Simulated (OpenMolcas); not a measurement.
# Pr³⁺ among point charges: CASSCF and CASPT2 levels and susceptibility, part 2 of 2

Aim: the splitting of the states of Pr³⁺ in the field of 8 point charges, its lowest levels with spin-orbit coupling and its magnetic susceptibility.

OpenMolcas 26.06; ANO-RCC-VDZP, DKH2, active space 2 electrons in 7 orbitals (4f), orbitals: highest spin of each parity. Surroundings: 8 point charges of -1 e arranged as a cube (Oh), 2.32 Å from the ion.

### Step 5. State interaction with spin-orbit coupling

a.inp

```
&RASSI
NrOfJobIphs=2 21 27
1 2 3 4 5 6 7 8 9 10 11 12 13 14 15 16 17 18 19 20 21
1 2 3 4 5 6 7 8 9 10 11 12 13 14 15 16 17 18 19 20 21 22 23 24 25 26 27
IphNames
JOB001
JOB002
EJob
SpinOrbit
DIPRint=1.0
SOCoupling=1000.0
Subsets=2
Property=9
'ANGMOM' 1 'ANGMOM' 2 'ANGMOM' 3 'MLTPL  1' 1 'MLTPL  1' 2 'MLTPL  1' 3
'AMFI' 1 'AMFI' 2 'AMFI' 3
SOProperty=3
'ANGMOM' 1 'ANGMOM' 2 'ANGMOM' 3
```

Log:

```text
SPIN-FREE ENERGIES:
  (Shifted by EMIN (a.u.) =      -9233.9617042016)

 SF State       Relative EMIN(au)   Rel lowest level(eV)    D:o, cm**(-1)      L_eff

     1             0.0000000000        0.0000000000              0.0000         5.0
     2             0.0000000000        0.0000000000              0.0000         5.0
     3             0.0000000000        0.0000000000              0.0000         5.0
     4             0.0001067854        0.0029057787             23.4367         5.0
     5             0.0001067854        0.0029057787             23.4367         5.0
     6             0.0015204982        0.0413748636            333.7108         5.0
     7             0.0015204982        0.0413748636            333.7108         5.0
     8             0.0015204982        0.0413748636            333.7108         5.0
     9             0.0016956470        0.0461409045            372.1515         5.0
    10             0.0016956470        0.0461409045            372.1515         5.0
    11             0.0016956470        0.0461409045            372.1515         5.0
    12             0.0270138931        0.7350854796           5928.8642         3.0
    13             0.0281533349        0.7660912714           6178.9428         3.0
    14             0.0281533349        0.7660912714           6178.9428         3.0
    15             0.0281533349        0.7660912714           6178.9428         3.0
    16             0.0286100996        0.7785204714           6279.1911         3.0
    17             0.0286100996        0.7785204714           6279.1911         3.0
    18             0.0286100996        0.7785204714           6279.1911         3.0
    22             0.0311536372        0.8477336552           6837.4330         4.0
    23             0.0311536372        0.8477336552           6837.4330         4.0
    24             0.0311536372        0.8477336552           6837.4330         4.0
    25             0.0315507641        0.8585400280           6924.5923         4.0
    26             0.0315507641        0.8585400280           6924.5923         4.0
    27             0.0323622071        0.8806205169           7102.6835         4.0
    28             0.0323622071        0.8806205169           7102.6835         4.0
    29             0.0323622071        0.8806205169           7102.6835         4.0
    30             0.0334773069        0.9109639295           7347.4196         4.0
    31             0.0956739757        2.6034215055          20998.0105         2.0
    32             0.0956739757        2.6034215055          20998.0105         2.0
    33             0.0976716100        2.6577799054          21436.4406         2.0
    34             0.0976716100        2.6577799054          21436.4406         2.0
    35             0.0976716100        2.6577799054          21436.4406         2.0
    36             0.1160267772        3.1572494497          25464.9342         6.0
    37             0.1160267772        3.1572494497          25464.9342         6.0
    38             0.1161145060        3.1596366720          25484.1884         6.0
    39             0.1161145060        3.1596366720          25484.1884         6.0
    40             0.1161145060        3.1596366720          25484.1884         6.0
    41             0.1163262478        3.1653984593          25530.6604         6.0
    42             0.1181310846        3.2145105702          25926.7762         6.0
    43             0.1181310846        3.2145105702          25926.7762         6.0
Eigenvalues of complex Hamiltonian:
   -----------------------------------
  (Shifted by EMIN (a.u.) =      -9233.9617042016)

 SO State       Relative EMIN(au)   Rel lowest level(eV)    D:o, cm**(-1)     J-value

     1            -0.0121690677        0.0000000001              0.0000         3.3
     2            -0.0121690677        0.0000000000              0.0000         3.1
     3            -0.0121690677        0.0000000000              0.0000         3.2
     4            -0.0110632329        0.0300912972            242.7027         3.5
     5            -0.0110632329        0.0300912970            242.7027         2.9
     6            -0.0109230074        0.0339070293            273.4786         1.6
     7            -0.0109230074        0.0339070294            273.4786         3.8
     8            -0.0109230073        0.0339070300            273.4786         3.8
     9            -0.0107476692        0.0386782240            311.9609         3.2
    10            -0.0015044235        0.2901997528           2340.6189         3.7
    11            -0.0015044235        0.2901997529           2340.6189         4.1
    12            -0.0015044235        0.2901997530           2340.6189         4.2
    13            -0.0013853193        0.2934407421           2366.7592         4.3
    14            -0.0013853193        0.2934407417           2366.7592         3.7
    15            -0.0006162915        0.3143670542           2535.5413         3.7
    16            -0.0006162916        0.3143670538           2535.5413         3.7
    17            -0.0006162915        0.3143670543           2535.5413         4.6
    18            -0.0004853954        0.3179289185           2564.2697         3.5
    19            -0.0004853954        0.3179289192           2564.2697         3.5
    20            -0.0004853954        0.3179289193           2564.2697         4.9
    21             0.0091557858        0.5802788255           4680.2644         4.8
    22             0.0093794509        0.5863650640           4729.3532         4.8
    23             0.0093794510        0.5863650641           4729.3532         4.8
    24             0.0093794509        0.5863650641           4729.3532         4.8
    25             0.0095086411        0.5898805059           4757.7071         4.9
    26             0.0095086411        0.5898805059           4757.7071         5.2
    27             0.0095086410        0.5898805056           4757.7071         4.3
    28             0.0106387944        0.6206335462           5005.7471         5.5
    29             0.0106387944        0.6206335457           5005.7471         4.1
    30             0.0106775928        0.6216893025           5014.2624         5.8
    31             0.0106775927        0.6216893018           5014.2624         5.7
    32             0.0106775927        0.6216893017           5014.2624         2.1
    33             0.0107565980        0.6238391449           5031.6020         4.8
    34             0.0194897114        0.8614792653           6948.2989         1.0
    35             0.0194897114        0.8614792653           6948.2989         1.8
    36             0.0194897114        0.8614792651           6948.2989         1.8
    37             0.0199108260        0.8729383793           7040.7229         1.2
    38             0.0199108260        0.8729383792           7040.7229         1.9
    39             0.0255239794        1.0256800642           8272.6676         2.9
    40             0.0255239794        1.0256800642           8272.6676         3.3
    41             0.0255239794        1.0256800642           8272.6676         2.9
Weights of the five most important spin-orbit-free states for each spin-orbit state.

 SO State  Total energy (au)           Spin-free states, spin, and weights
 -------------------------------------------------------------------------------------------------------
    1        -0.012169       2 1.0  0.2321    4 1.0  0.2096    1 1.0  0.1999    3 1.0  0.1726    5 1.0  0.1597
    2        -0.012169       1 1.0  0.2612    3 1.0  0.2104    5 1.0  0.1918    4 1.0  0.1775    2 1.0  0.1330
    3        -0.012169       2 1.0  0.2394    3 1.0  0.2217    5 1.0  0.2024    4 1.0  0.1669    1 1.0  0.1435
    4        -0.011063      11 1.0  0.2938   10 1.0  0.1946    3 1.0  0.1889    6 1.0  0.1002    2 1.0  0.0957
    5        -0.011063       9 1.0  0.3189    1 1.0  0.1830   10 1.0  0.1444    2 1.0  0.1076    8 1.0  0.0861
    6        -0.010923       9 1.0  0.1969    6 1.0  0.1773   10 1.0  0.1686    7 1.0  0.1365    4 1.0  0.1141
    7        -0.010923       9 1.0  0.1969    6 1.0  0.1779    4 1.0  0.1752   11 1.0  0.1680    8 1.0  0.1362
    8        -0.010923      11 1.0  0.1975   10 1.0  0.1964    5 1.0  0.1906    8 1.0  0.1776    7 1.0  0.1776
    9        -0.010748       8 1.0  0.3071    7 1.0  0.3071    6 1.0  0.3071   30 0.0  0.0236    3 1.0  0.0181
   10        -0.001504       4 1.0  0.2749    3 1.0  0.1667    5 1.0  0.1659    2 1.0  0.1157    1 1.0  0.0745
   11        -0.001504       4 1.0  0.3542    3 1.0  0.1699    1 1.0  0.1224    5 1.0  0.0866    2 1.0  0.0647
   12        -0.001504       5 1.0  0.4087    2 1.0  0.1765    1 1.0  0.1600   10 1.0  0.0563   11 1.0  0.0553
```

These steps took 7.7 s in all on 1 thread, shared host.

States without spin-orbit coupling:

```
state  degeneracy  E (cm-1)  free-ion L (%)
  3T1           3         0         H (100)
   3E           2        23         H (100)
  3T1           3       334         H (100)
  3T2           3       372         H (100)
  3A2           1      5929         F (100)
  3T2           3      6179         F (100)
  3T1           3      6279         F (100)
  1T2           3      6837         G (100)
   1E           2      6925         G (100)
  1T1           3      7103         G (100)
  1A1           1      7347         G (100)
   1E           2     20998         D (100)
  1T2           3     21436         D (100)
   1E           2     25465         I (100)
  1T2           3     25484         I (100)
  1A2           1     25531         I (100)
  1T2           3     25927         I (100)
  1T1           3     26000         I (100)
  1A1           1     26088         I (100)
  3T1           3     28099         P (100)
```

With spin-orbit coupling:

| E (cm-1) | Degeneracy | Label | 2S+1 | J | abs mJ (%) |
| --- | --- | --- | --- | --- | --- |
| 0.0 | 3 | T2 | 3 | 4.00 | 3 (58) |
| 242.7 | 2 | E | 3 | 4.00 | 2 (50) |
| 273.5 | 3 | T1 | 3 | 4.00 | 1 (58) |
| 312.0 | 1 | A1 | 3 | 4.00 | 0 (58) |
| 2341 | 3 | T1 | 3 | 5.00 | 3 (56) |
| 2367 | 2 | E | 3 | 4.99 | 2 (50) |
| 2536 | 3 | T2 | 3 | 5.00 | 2 (33) |
| 2564 | 3 | T1 | 3 | 5.00 | 5 (35) |
| 4680 | 1 | A1 | 3 | 6.00 | 4 (87) |
| 4729 | 3 | T1 | 3 | 5.99 | 4 (33) |
| 4758 | 3 | T2 | 3 | 5.99 | 5 (43) |
| 5006 | 2 | E | 3 | 5.99 | 0 (44) |
| 5014 | 3 | T2 | 3 | 5.99 | 1 (50) |
| 5032 | 1 | A2 | 3 | 5.99 | 2 (69) |
| 6948 | 3 | T2 | 3 | 2.03 | 1 (66) |
| 7041 | 2 | E | 3 | 2.01 | 2 (50) |
| 8273 | 3 | T2 | 3 | 3.76 | 3 (50) |
| 8440 | 2 | E | 1 | 4.00 | 2 (50) |
| 8441 | 1 | A2 | 3 | 3.02 | 2 (100) |
| 8444 | 3 | T1 | 3 | 3.34 | 1 (35) |
| 8482 | 3 | T2 | 3 | 3.29 | 3 (33) |
| 8567 | 3 | T1 | 3 | 3.72 | 1 (48) |
| 8649 | 1 | A1 | 3 | 4.00 | 0 (58) |
| 11399 | 3 | T2 | 3 | 4.00 | 3 (58) |

Powder χT (cm³ K/mol): 1.02 at 2 K, 1.03 at 5 K, 1.04 at 10 K, 1.08 at 20 K, 1.17 at 50 K, 1.32 at 100 K, 1.43 at 150 K, 1.50 at 200 K, 1.55 at 250 K, 1.58 at 300 K.

Stevens parameters of the J = 4 multiplet, 312 cm⁻¹ wide (cm⁻¹): B40 = 1.076e-01, B44 = 5.385e-01, B60 = 4.685e-04, B64 = -9.887e-03.

Orbitals of the lowest block (energies include the constant potential of the surroundings):

```csv
shell,space,energy (hartree),mean occupation,⟨r²⟩ (bohr²)
1s,inactive,-1548.2984,2.000,0.000755
2s,inactive,-252.6973,2.000,0.0124
2p,inactive,-226.1748,6.000,0.00995
3s,inactive,-55.7505,2.000,0.0840
3p,inactive,-47.1137,6.000,0.0840
3d,inactive,-34.8136,10.000,0.0717
4s,inactive,-11.2842,2.000,0.435
4p,inactive,-8.3429,6.000,0.490
4d,inactive,-3.9716,10.000,0.608
4f,RAS2,,2.000,1.20
5s,inactive,-0.9632,2.000,2.50
5p,inactive,-0.1210,6.000,3.22
```

### Step 6. CASPT2: IPEA 0.25, imaginary shift 0.1 (closed shells correlated: 5s 5p)

a.inp

```
>>> COPY JOB001 $Project.JobIph
&CASPT2
Multistate=21 1 2 3 4 5 6 7 8 9 10 11 12 13 14 15 16 17 18 19 20 21
NoMult
Frozen=14 9
IPEA=0.25
Imaginary=0.1
MaxIter=60
WThr=0.0 0.3 0.05
PrWF=0.5
NoMix
>>> COPY JOB002 $Project.JobIph
&CASPT2
Multistate=27 1 2 3 4 5 6 7 8 9 10 11 12 13 14 15 16 17 18 19 20 21 22
23 24 25 26 27
NoMult
Frozen=14 9
IPEA=0.25
Imaginary=0.1
MaxIter=60
WThr=0.0 0.3 0.05
PrWF=0.5
NoMix
```

Log:

```text
Orbital specifications:
      -----------------------

      Symmetry species                           1   2
                                                ag  au
      Frozen orbitals                           14   9
      Inactive orbitals                          1   3
      Active orbitals                            0   7
      Secondary orbitals                        21  13
      Deleted orbitals                           0   0
      Number of basis functions                 36  32
Type of calculation                        SS-CASPT2
      Fock operator                              state-specific
      IPEA shift                                 0.25
      Real shift                                 0.00
      Imaginary shift                            0.10
      The input orbitals will be transformed to quasi-canonical
Reference energy:       -9233.9617042016
      E2 (Non-variational):      -0.2017326799
      Shift correction:          -0.0002002041
      E2 (Variational):          -0.2019328840
      Total energy:           -9234.1636370856
      Residual norm:              0.0000002163
      Reference weight:           0.94233
      Contributions to the CASPT2 correlation energy
      Active & Virtual Only:         -0.0034590187
      One Inactive Excited:          -0.0517478423
      Two Inactive Excited:          -0.1465258189
Reference energy:       -9233.9617042016
      E2 (Non-variational):      -0.2017389188
      Shift correction:          -0.0002002256
      E2 (Variational):          -0.2019391444
      Total energy:           -9234.1636433460
      Residual norm:              0.0000002028
      Reference weight:           0.94233
      Contributions to the CASPT2 correlation energy
      Active & Virtual Only:         -0.0034588281
      One Inactive Excited:          -0.0517541676
      Two Inactive Excited:          -0.1465259231
::    CASPT2 Root  1     Total energy:  -9234.16363709
::    CASPT2 Root  2     Total energy:  -9234.16364335
::    CASPT2 Root  3     Total energy:  -9234.16363841
::    CASPT2 Root  4     Total energy:  -9234.16335942
::    CASPT2 Root  5     Total energy:  -9234.16331680
::    CASPT2 Root  6     Total energy:  -9234.16184635
::    CASPT2 Root  7     Total energy:  -9234.16200786
::    CASPT2 Root  8     Total energy:  -9234.16201047
::    CASPT2 Root  9     Total energy:  -9234.16198095
::    CASPT2 Root 10     Total energy:  -9234.16196956
::    CASPT2 Root 11     Total energy:  -9234.16196817
::    CASPT2 Root 12     Total energy:  -9234.14081139
::    CASPT2 Root 13     Total energy:  -9234.13963407
::    CASPT2 Root 14     Total energy:  -9234.13963369
::    CASPT2 Root 15     Total energy:  -9234.13962316
::    CASPT2 Root 16     Total energy:  -9234.14017906
::    CASPT2 Root 17     Total energy:  -9234.14019108
::    CASPT2 Root 18     Total energy:  -9234.14013705
::    CASPT2 Root 19     Total energy:  -9234.05441073
::    CASPT2 Root 20     Total energy:  -9234.05440836
::    CASPT2 Root 21     Total energy:  -9234.05445224
Orbital specifications:
      -----------------------

      Symmetry species                           1   2
                                                ag  au
      Frozen orbitals                           14   9
      Inactive orbitals                          1   3
      Active orbitals                            0   7
      Secondary orbitals                        21  13
      Deleted orbitals                           0   0
      Number of basis functions                 36  32
Type of calculation                        SS-CASPT2
      Fock operator                              state-specific
      IPEA shift                                 0.25
      Real shift                                 0.00
      Imaginary shift                            0.10
      The input orbitals will be transformed to quasi-canonical
Reference energy:       -9233.9305505644
      E2 (Non-variational):      -0.2027729927
      Shift correction:          -0.0002837021
      E2 (Variational):          -0.2030566948
      Total energy:           -9234.1336072592
      Residual norm:              0.0000001267
      Reference weight:           0.94038
      Contributions to the CASPT2 correlation energy
      Active & Virtual Only:         -0.0060513435
      One Inactive Excited:          -0.0502613351
      Two Inactive Excited:          -0.1464603141
Reference energy:       -9233.9305505644
      E2 (Non-variational):      -0.2028397384
      Shift correction:          -0.0002831676
      E2 (Variational):          -0.2031229060
      Total energy:           -9234.1336734704
      Residual norm:              0.0000001159
      Reference weight:           0.94035
      Contributions to the CASPT2 correlation energy
      Active & Virtual Only:         -0.0060485784
      One Inactive Excited:          -0.0503300669
      Two Inactive Excited:          -0.1464610931
::    CASPT2 Root  1     Total energy:  -9234.13360726
::    CASPT2 Root  2     Total energy:  -9234.13367347
::    CASPT2 Root  3     Total energy:  -9234.13325134
::    CASPT2 Root  4     Total energy:  -9234.13270238
::    CASPT2 Root  5     Total energy:  -9234.13280590
::    CASPT2 Root  6     Total energy:  -9234.13405964
::    CASPT2 Root  7     Total energy:  -9234.13410146
::    CASPT2 Root  8     Total energy:  -9234.13287485
::    CASPT2 Root  9     Total energy:  -9234.13025585
::    CASPT2 Root 10     Total energy:  -9234.08133414
::    CASPT2 Root 11     Total energy:  -9234.08137035
::    CASPT2 Root 12     Total energy:  -9234.08041865
::    CASPT2 Root 13     Total energy:  -9234.08056848
::    CASPT2 Root 14     Total energy:  -9234.08059957
::    CASPT2 Root 15     Total energy:  -9234.05652511
::    CASPT2 Root 16     Total energy:  -9234.05639677
::    CASPT2 Root 17     Total energy:  -9234.05374209
::    CASPT2 Root 18     Total energy:  -9234.05380679
::    CASPT2 Root 19     Total energy:  -9234.05347908
::    CASPT2 Root 20     Total energy:  -9234.05761629
::    CASPT2 Root 21     Total energy:  -9234.05450484
::    CASPT2 Root 22     Total energy:  -9234.05465885
::    CASPT2 Root 23     Total energy:  -9234.05462668
::    CASPT2 Root 24     Total energy:  -9234.05337770
::    CASPT2 Root 25     Total energy:  -9234.05336586
::    CASPT2 Root 26     Total energy:  -9234.05336226
::    CASPT2 Root 27     Total energy:  -9234.05394921
```

This run took 9.5 s in all on 1 thread, shared host.

SS-CASPT2: lowest energy less the reference's lowest, -0.2019 hartree; reference weights 0.929 to 0.943.

States without spin-orbit coupling:

```csv
state,degeneracy,E (cm-1),free-ion L (%)
3T1,3,0,H (100)
3E,2,66,H (100)
3T2,3,366,H (100)
3T1,3,370,H (100)
3A2,1,5010,F (100)
3T1,3,5151,F (100)
3T2,3,5269,F (100)
1T1,3,6576,G (100)
1T2,3,6613,G (100)
1E,2,6779,G (100)
1A1,1,7327,G (100)
1E,2,18060,D (100)
1T2,3,18241,D (100)
1A2,1,23269,I (100)
1E,2,23523,I (100)
1T2,3,23932,I (100)
3T1,3,23970,P (100)
1A1,1,24074,I (100)
1T2,3,24134,I (100)
1T1,3,24202,I (100)
```

With spin-orbit coupling:

```csv
E (cm-1),Degeneracy,Label,2S+1,J,abs mJ (%)
0,3,T2,3,4.00,3 (58)
230,2,E,3,4.00,2 (50)
270,3,T1,3,4.00,1 (58)
330,1,A1,3,4.00,0 (58)
2350,3,T1,3,5.00,3 (58)
2360,2,E,3,4.99,2 (50)
2540,3,T2,3,5.00,2 (33)
2570,3,T1,3,5.00,5 (35)
4670,1,A1,3,6.00,4 (87)
4730,3,T1,3,5.99,4 (33)
4770,3,T2,3,5.99,5 (43)
5010,1,A2,3,5.98,2 (69)
5020,3,T2,3,5.99,1 (52)
5020,2,E,3,5.99,0 (44)
5940,3,T2,3,2.03,1 (66)
5950,2,E,3,2.02,2 (50)
7350,3,T2,3,3.04,1 (41)
7480,3,T1,3,3.01,3 (41)
7520,1,A2,3,3.03,2 (100)
7730,3,T1,3,4.00,1 (58)
7740,3,T2,3,3.98,3 (57)
7850,2,E,3,4.00,2 (50)
7960,1,A1,3,4.00,0 (58)
10830,3,T2,1,4.00,3 (58)
```

Powder χT (cm³ K/mol): 1.02 at 2 K, 1.03 at 5 K, 1.05 at 10 K, 1.08 at 20 K, 1.18 at 50 K, 1.33 at 100 K, 1.44 at 150 K, 1.51 at 200 K, 1.55 at 250 K, 1.58 at 300 K.

### Step 7. The methods side by side

A. CASSCF
B. SS-CASPT2, IPEA 0.25, imaginary shift 0.1 (closed shells correlated: 5s 5p)

| method | ground state | first state of that spin (cm-1) | first gap with spin-orbit (cm-1) | χT at 300 K |
| --- | --- | --- | --- | --- |
| A | 3T1 | 3E 23.44 | 242.7 | 1.58 |
| B | 3T1 | 3E 66.17 | 231.4 | 1.58 |

### Step 8. Summary of results

The summary covers parts 1 to 2.

| quantity | value |
| --- | --- |
| method | SS-CASPT2, IPEA 0.25, imaginary shift 0.1 (closed shells correlated: 5s 5p) |
| spin-free ground state | 3T1, 3-fold in its orbital part |
| first state of the same spin within the active space | 3E at 66.2 cm⁻¹ |
| lowest level | 3-fold T2 |
| next level | 231.4 cm⁻¹ |
| χT at 300 K | 1.58 cm³ K/mol |
| effective moment at 300 K | 3.56 μB |

Cost by method:

```csv
method,time of its own steps,time with the reference
A. CASSCF,7.7 s,7.7 s
"B. SS-CASPT2, IPEA 0.25, imaginary shift 0.1, +5s 5p",9.5 s,17 s
```

Times are of one thread on a shared host.

What this shows: The spin-free ground state (3T1) comes to 100 % from free-ion H terms and keeps the highest spin of the shell. The singlets rest on orbitals optimised for another spin in at least one step, which raises them against the optimised states. Not all states of the active space went into the spin-orbit step. CASPT2 does not keep the components of a term degenerate, and the means are used. Point charges carry no covalency, so the field is a model and not that of real ligands.
